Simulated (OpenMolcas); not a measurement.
# Tb³⁺ among point charges: CASSCF levels and susceptibility

Aim: the splitting of the states of Tb³⁺ in the field of 7 point charges, its lowest levels with spin-orbit coupling and its magnetic susceptibility.

Program: OpenMolcas 26.06. Level of theory: state-averaged CASSCF, spin-orbit coupling by RASSI with atomic mean-field integrals. These are calculated values, not measurements, unless marked.

## 1. The system

* Species: Tb³⁺ (terbium, Z = 65, 62 electrons)
* Basis: ANO-RCC-VDZP [7s6p4d2f1g], 68 functions
* Scalar Hamiltonian: DKH2, point nucleus
* Inactive shells: 1s 2s 2p 3s 3p 3d 4s 4p 4d 5s 5p
* Active space: 8 electrons in 7 orbitals (4f)
* Some configurations of this space: 4f8
* Orbitals: optimised for the highest spin of each parity, averaged over all roots

The outer shells:

4f8
```
4f [↑↓][↑ ][↑ ][↑ ][↑ ][↑ ][↑ ]
```

The ion sits among 7 point charges of -1 e arranged as a pentagonal bipyramid (D5h), 2.78 Å from the ion, with the axial distance 3.058 Å.

Each step is its own input file, run in one work folder so that later steps find the files of earlier ones. Labels, J, g values, rates, χT and fits are worked out afterwards by a script from the matrices that RASSI stores.

## 2. One- and two-electron integrals

Contents of a.inp:

```
&GATEWAY
Coord
1

Tb 0.0 0.0 0.0
Basis=ANO-RCC-VDZP
Group=NoSym
NoMove
AngMom=0.0 0.0 0.0
AMFI
XField
7 Angstrom 0
2.780000 0.000000 0.000000 -1.000000
0.859067 2.643937 0.000000 -1.000000
-2.249067 1.634043 0.000000 -1.000000
-2.249067 -1.634043 0.000000 -1.000000
0.859067 -2.643937 0.000000 -1.000000
0.000000 0.000000 3.058000 -1.000000
0.000000 0.000000 -3.058000 -1.000000
&SEWARD
```

Log:

```text
Basis set label: TB.ANO-RCC...7S6P4D2F1G.

      Electronic valence basis set:
      ------------------
      Associated Effective Charge  65.000000 au
      Associated Actual Charge     65.000000 au
      Nuclear Model: Point charge

      Shell  nPrim  nBasis  Cartesian Spherical Contaminant
         s      25       7        X
         p      22       6        X
         d      15       4                 X
         f      11       2                 X
         g       4       1                 X
                  Relativistic Douglas-Kroll-Hess integrals:
                    - DKH order of Hamiltonian: 2
                    - DKH order of Properties : 0
                  Atomic mean-field integrals
```

## 3. CASSCF: septets, 7 roots

Contents of a.inp:

```
&RASSCF
FileOrb=start.orb
Symmetry=1
Spin=7
nActEl=8 0 0
Inactive=27
Ras2=7
CIRoot=7 7 1
SDav=7
CIMx=300
Iter=120 100
PrWF=0.3
OrbListing=Nothing
MaxOrb=0
>>> COPY $Project.JobIph JOB001
```

start.orb holds the contracted functions of the basis, ordered by shell, or the orbitals of the step before.

Log, shortened:

```text
[...]
      Number of active orbitals                  7
[...]
      Spin quantum number                      3.0
[...]
      Active orbitals                            7
[...]
      Number of CSFs                             7
      Number of root(s) required                 7
[...]
      Convergence after  9 iterations
[...]
      Natural orbitals and occupation numbers for root  1
      sym 1:   1.000000   1.000000   1.000000   2.000000   1.000000   1.000000   1.000000
      Natural orbitals and occupation numbers for root  2
      sym 1:   1.000000   1.000000   1.000000   1.000000   2.000000   1.000000   1.000000
      Natural orbitals and occupation numbers for root  3
      sym 1:   1.000000   1.000000   2.000000   1.000000   1.000000   1.000000   1.000000
::    RASSCF root number  1 Total energy: -11701.27571002
::    RASSCF root number  2 Total energy: -11701.27564908
::    RASSCF root number  3 Total energy: -11701.27564908
::    RASSCF root number  4 Total energy: -11701.27518839
::    RASSCF root number  5 Total energy: -11701.27518839
::    RASSCF root number  6 Total energy: -11701.27322543
::    RASSCF root number  7 Total energy: -11701.27322543
```

## 4. CASSCF: quintets, 140 roots

Contents of a.inp:

```
&RASSCF
FileOrb=start.orb
Symmetry=1
Spin=5
nActEl=8 0 0
Inactive=27
Ras2=7
CIRoot=140 140 1
SDav=140
CIMx=300
Iter=120 100
PrWF=0.3
OrbListing=Nothing
MaxOrb=0
CIOnly
>>> COPY $Project.JobIph JOB002
```

Log, shortened:

```text
[...]
      Number of active orbitals                  7
[...]
      Spin quantum number                      2.0
[...]
      Active orbitals                            7
[...]
      Number of CSFs                           140
      Number of root(s) required               140
[...]
      Natural orbitals and occupation numbers for root  1
      sym 1:   1.046848   1.181483   1.179908   1.183522   1.179908   1.181483   1.046848
      Natural orbitals and occupation numbers for root  2
      sym 1:   1.074838   1.092575   1.180414   1.213727   1.230996   1.117183   1.090268
      Natural orbitals and occupation numbers for root  3
      sym 1:   1.090268   1.092575   1.230996   1.213727   1.180414   1.074838   1.117183
::    RASSCF root number  1 Total energy: -11701.15900156
::    RASSCF root number  2 Total energy: -11701.15874394
::    RASSCF root number  3 Total energy: -11701.15874394
[...]
::    RASSCF root number 27 Total energy: -11701.13588575
::    RASSCF root number 28 Total energy: -11701.13559872
::    RASSCF root number 29 Total energy: -11701.13559872
::    RASSCF root number 30 Total energy: -11701.13492510
```

CIOnly: the orbitals of an earlier block are kept, and only the CI is solved.

## 5. CASSCF: triplets, 162 roots

Contents of a.inp:

```
&RASSCF
FileOrb=start.orb
Symmetry=1
Spin=3
nActEl=8 0 0
Inactive=27
Ras2=7
CIRoot=162 162 1
SDav=588
CIMx=300
Iter=120 100
PrWF=0.3
OrbListing=Nothing
MaxOrb=0
CIOnly
>>> COPY $Project.JobIph JOB003
```

Log, shortened:

```text
[...]
      Number of active orbitals                  7
[...]
      Spin quantum number                      1.0
[...]
      Active orbitals                            7
[...]
      Number of CSFs                           588
      Number of root(s) required               162
[...]
      Natural orbitals and occupation numbers for root  1
      sym 1:   1.128519   1.144256   1.150850   1.152750   1.150850   1.144256   1.128519
      Natural orbitals and occupation numbers for root  2
      sym 1:   1.136378   1.141184   1.141803   1.150093   1.147848   1.146020   1.136674
      Natural orbitals and occupation numbers for root  3
      sym 1:   1.136674   1.150093   1.147848   1.146020   1.141803   1.141184   1.136378
::    RASSCF root number  1 Total energy: -11701.06032619
::    RASSCF root number  2 Total energy: -11701.06024121
::    RASSCF root number  3 Total energy: -11701.06024121
[...]
::    RASSCF root number 27 Total energy: -11701.05016407
::    RASSCF root number 28 Total energy: -11701.05016407
::    RASSCF root number 29 Total energy: -11701.04996660
::    RASSCF root number 30 Total energy: -11701.04996660
```

CIOnly: the orbitals of an earlier block are kept, and only the CI is solved.

## 6. RASSI: spin-orbit coupling between the states

Contents of a.inp:

```
&RASSI
NrOfJobIphs=2 7 62
1 2 3 4 5 6 7
1 2 3 4 5 6 7 8 9 10 11 12 13 14 15 16 17 18 19 20 21 22 23 24 25 26 27
28 29 30 31 32 33 34 35 36 37 38 39 40 41 42 43 44 45 46 47 48 49 50 51
52 53 54 55 56 57 58 59 60 61 62
IphNames
JOB001
JOB002
EJob
SpinOrbit
DIPRint=1.0
SOCoupling=1000.0
Subsets=2
Property=9
'ANGMOM' 1 'ANGMOM' 2 'ANGMOM' 3 'MLTPL  1' 1 'MLTPL  1' 2 'MLTPL  1' 3
'AMFI' 1 'AMFI' 2 'AMFI' 3
SOProperty=3
'ANGMOM' 1 'ANGMOM' 2 'ANGMOM' 3
```

Log, shortened:

```text
SPIN-FREE ENERGIES:
  (Shifted by EMIN (a.u.) =     -11701.2757100242)
 SF State       Relative EMIN(au)   Rel lowest level(eV)    D:o, cm**(-1)      L_eff
     1             0.0000000000        0.0000000000              0.0000         3.0
     2             0.0000609425        0.0016583287             13.3753         3.0
     3             0.0000609434        0.0016583540             13.3755         3.0
     4             0.0005216391        0.0141945236            114.4866         3.0
     5             0.0005216391        0.0141945236            114.4866         3.0
     6             0.0024845910        0.0676091659            545.3047         3.0
     7             0.0024845910        0.0676091659            545.3047         3.0
     8             0.1167084676        3.1757991913          25614.5479         2.0
     9             0.1169660800        3.1828091793          25671.0873         2.0
    10             0.1169660800        3.1828091793          25671.0873         2.0
[...]
Eigenvalues of complex Hamiltonian:
   -----------------------------------
  (Shifted by EMIN (a.u.) =     -11701.2757100242)
 SO State       Relative EMIN(au)   Rel lowest level(eV)    D:o, cm**(-1)     J-value
     1            -0.0169266613        0.0000000000              0.0000         6.0
     2            -0.0168927701        0.0009222282              7.4383         5.9
     3            -0.0168927694        0.0009222481              7.4384         5.9
     4            -0.0167829264        0.0039112259             31.5462         5.7
     5            -0.0167829264        0.0039112260             31.5462         5.7
     6            -0.0165712119        0.0096722728             78.0121         5.3
     7            -0.0165712119        0.0096722728             78.0121         5.3
     8            -0.0162077037        0.0195638336            157.7930         4.6
     9            -0.0162077037        0.0195638336            157.7930         4.6
    10            -0.0155978609        0.0361585027            291.6380         3.6
    11            -0.0155978609        0.0361585026            291.6380         3.6
[...]
```

These steps took 45 s in all on 1 thread, shared host.

States without spin-orbit coupling:

```tsv
state	degeneracy	E (cm-1)	free-ion L (%)
septet	1	0	F (100)
septet	2	13	F (100)
septet	2	114	F (100)
septet	2	545	F (100)
quintet	1	25615	D (100)
quintet	2	25671	D (100)
quintet	2	25822	D (100)
quintet	1	29338	L (100)
quintet	2	29345	L (100)
quintet	2	29365	L (100)
quintet	2	29372	L (100)
quintet	2	29394	L (100)
quintet	2	29427	L (100)
quintet	2	29444	L (100)
quintet	2	29454	L (100)
quintet	2	29465	L (100)
quintet	1	30660	G (100)
quintet	2	30665	G (100)
quintet	2	30688	G (100)
quintet	2	30751	G (100)
quintet	2	30899	G (100)
quintet	2	35452	H (100)
quintet	2	35463	H (100)
quintet	2	35482	H (100)
```

With spin-orbit coupling:

```tsv
E (cm-1)	Degeneracy	2S+1	J	abs mJ (%)	g
0.0	1	7	6.00	0 (100)	
7.4	2	7	6.00	1 (100)	0.00 0.00 3.04
31.5	2	7	6.00	2 (100)	0.00 0.00 6.09
78.0	2	7	6.00	3 (100)	0.00 0.00 9.15
157.8	2	7	5.99	4 (100)	0.00 0.00 12.19
291.6	2	7	5.99	5 (100)	0.00 0.00 15.17
528.0	2	7	6.00	6 (100)	0.00 0.00 17.95
2045	1	7	5.00	0 (100)	
2059	2	7	5.00	1 (100)	0.00 0.00 3.15
2100	2	7	4.99	2 (100)	0.00 0.00 6.27
2164	2	7	4.99	3 (100)	0.00 0.00 9.30
2246	2	7	4.99	4 (100)	0.00 0.00 12.20
2335	2	7	5.01	5 (100)	0.00 0.00 14.76
3488	1	7	3.99	0 (100)	
3502	2	7	3.99	1 (100)	0.00 0.00 3.25
3541	2	7	3.98	2 (100)	0.00 0.00 6.35
3591	2	7	3.99	3 (100)	0.00 0.00 9.14
3594	2	7	4.03	4 (100)	0.00 0.00 11.53
4617	2	7	3.04	3 (100)	0.00 0.00 8.33
4655	1	7	2.98	0 (100)	
4659	2	7	2.98	1 (100)	0.00 0.00 3.42
4666	2	7	3.00	2 (100)	0.00 0.00 6.17
5427	2	7	2.06	2 (100)	0.00 0.00 5.07
5526	2	7	1.99	1 (100)	0.00 0.00 3.61
```

The table of states holds 24 of 37 computed; the rest, higher up, is left out. Principal g values are given for doublets only; a zero marks a field direction without first-order Zeeman splitting.

Powder χT (cm³ K/mol): 4.35 at 2 K, 8.23 at 5 K, 9.88 at 10 K, 10.77 at 20 K, 11.36 at 50 K, 11.58 at 100 K, 11.65 at 150 K, 11.70 at 200 K, 11.72 at 250 K, 11.74 at 300 K.

Stevens parameters of the J = 6 multiplet, 528 cm⁻¹ wide (cm⁻¹): B20 = 4.774e+00, B40 = 7.092e-03, B60 = 1.372e-05.

Orbitals of the lowest block (energies include the constant potential of the surroundings):

```tsv
shell	space	energy (hartree)	mean occupation	⟨r²⟩ (bohr²)
1s	inactive	-1917.6146	2.000	0.000598
2s	inactive	-322.4282	2.000	0.00980
2p	inactive	-286.9908	6.000	0.00792
3s	inactive	-73.3567	2.000	0.0650
3p	inactive	-62.1338	6.000	0.0652
3d	inactive	-47.1663	10.000	0.0549
4s	inactive	-15.3454	2.000	0.331
4p	inactive	-11.5343	6.000	0.373
4d	inactive	-6.1106	10.000	0.452
4f	RAS2		8.000	0.816
5s	inactive	-1.9197	2.000	1.98
5p	inactive	-0.8793	6.000	2.61
```

## 7. What came out

```
                                            quantity                               value
                                              method                              CASSCF
                              spin-free ground state  septet, 1-fold in its orbital part
first state of the same spin within the active space                 septet at 13.4 cm⁻¹
                                        lowest level                              1-fold
                                          next level                            7.4 cm⁻¹
                                         χT at 300 K                     11.74 cm³ K/mol
                           effective moment at 300 K                             9.69 μB
```

What this shows: The spin-free ground state (septet) comes to 100 % from free-ion F terms and keeps the highest spin of the shell. The quintets, triplets rest on orbitals optimised for another spin in at least one step, which raises them against the optimised states. Not all states of the active space went into the spin-orbit step. High states of lower spin are left out of the spin-orbit mixing, and CASSCF puts spin-flip levels too high. This is an electrostatic model: the charges have no orbitals.
